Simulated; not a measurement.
# Ge2Mo: the cost of one run

Method: DFT PBE, scalar-relativistic, plane waves, PAW.

1 further run of the same task is left out (set aside as unsound or not needed).

### 1 Starting point

Symmetry: I4/mmm, No. 139, tetragonal system. The conventional cell has a = 3.337 Å, b = 3.337 Å, c = 8.287 Å, α = 90.00°, β = 90.00°, γ = 90.00°. Ge (site symmetry 4mm) has 5 Ge at 2.68 to 2.78 Å and 5 Mo at 2.71 to 2.80 Å as nearest neighbours. Mo (site symmetry 4/mmm) is surrounded by 10 Ge at 2.71 to 2.80 Å.

Structure file:

```cif
data_structure
_symmetry_space_group_name_H-M 'I4/mmm'
_symmetry_Int_Tables_number 139
_cell_length_a 3.3366
_cell_length_b 3.3366
_cell_length_c 8.2872
_cell_angle_alpha 90.000
_cell_angle_beta 90.000
_cell_angle_gamma 90.000
_cell_volume 92.26
loop_
_atom_site_label
_atom_site_type_symbol
_atom_site_symmetry_multiplicity
_atom_site_Wyckoff_symbol
_atom_site_fract_x
_atom_site_fract_y
_atom_site_fract_z
_atom_site_occupancy
Ge1 Ge 4 e 0.50000 0.50000 0.16168 1
Mo1 Mo 2 a 0.00000 0.00000 0.00000 1
```

It goes back to an entry of the Materials Project, which need not be the stable form.

It is the result of an earlier relaxation at this level (volume 15.38 Å³/atom; gap on the mesh: none (metal)).

### 2 Static run: bands, density of states and charges

input.yaml

```yaml
crystal:
  lattice:
    - [-1.6683113134, 1.6683113134, 4.1435950862]
    - [1.6683113134, -1.6683113134, 4.1435950862]
    - [1.6683113134, 1.6683113134, -4.1435950862]
  atoms:
    - { symbol: Ge, position: [0.6616846475, 0.6616846475, 0.0] }
    - { symbol: Ge, position: [0.3383153525, 0.3383153525, 0.0] }
    - { symbol: Mo, position: [0.0, 0.0, 0.0] }
basis:
  ecutwfc: 420
kpoints:
  mp_grid: { grid: [18, 18, 18] }
  band_path:
    path:
      - [[0.0, 0.0, 0.0], [0.0, 0.0, 0.5], [0.25, 0.25, 0.25], [0.0, 0.5, 0.0], [0.0, 0.0, 0.0], [0.5, 0.5, -0.5], [0.29052654, 0.70947346, -0.29052654]]
      - [[-0.29052654, 0.29052654, 0.29052654], [0.0, 0.0, 0.0]]
      - [[0.0, 0.0, 0.5], [-0.08105309, 0.08105309, 0.5]]
      - [[0.5, 0.5, -0.08105309], [0.5, 0.5, -0.5]]
    npoints: 14
hamiltonian:
  xc: pbe
scf:
  occupations: { method: gaussian, width: 0.1 }
  n_extra_bands: 7
output:
  forces: true
  stress: true
  eigenvalues: true
  populations: true
  dos: { projected: true, de: 0.02, nscf_kmesh: { grid: [27, 27, 27] } }
  bader: true
  write_density: true
  write_potential: true
  elf: true
  volumetric_format: npy
```

On the command line:

```
> dft run input.yaml --threads 1 --pin off --max-ram 2560MiB --backend cpu --events-out ev --progress --plain --runs-dir out
```

Q: Estimate wall time and peak memory on 1 thread of AMD EPYC 9R45 (Zen 5), shared host.

About 66 s, with a peak of 1.3 GiB.
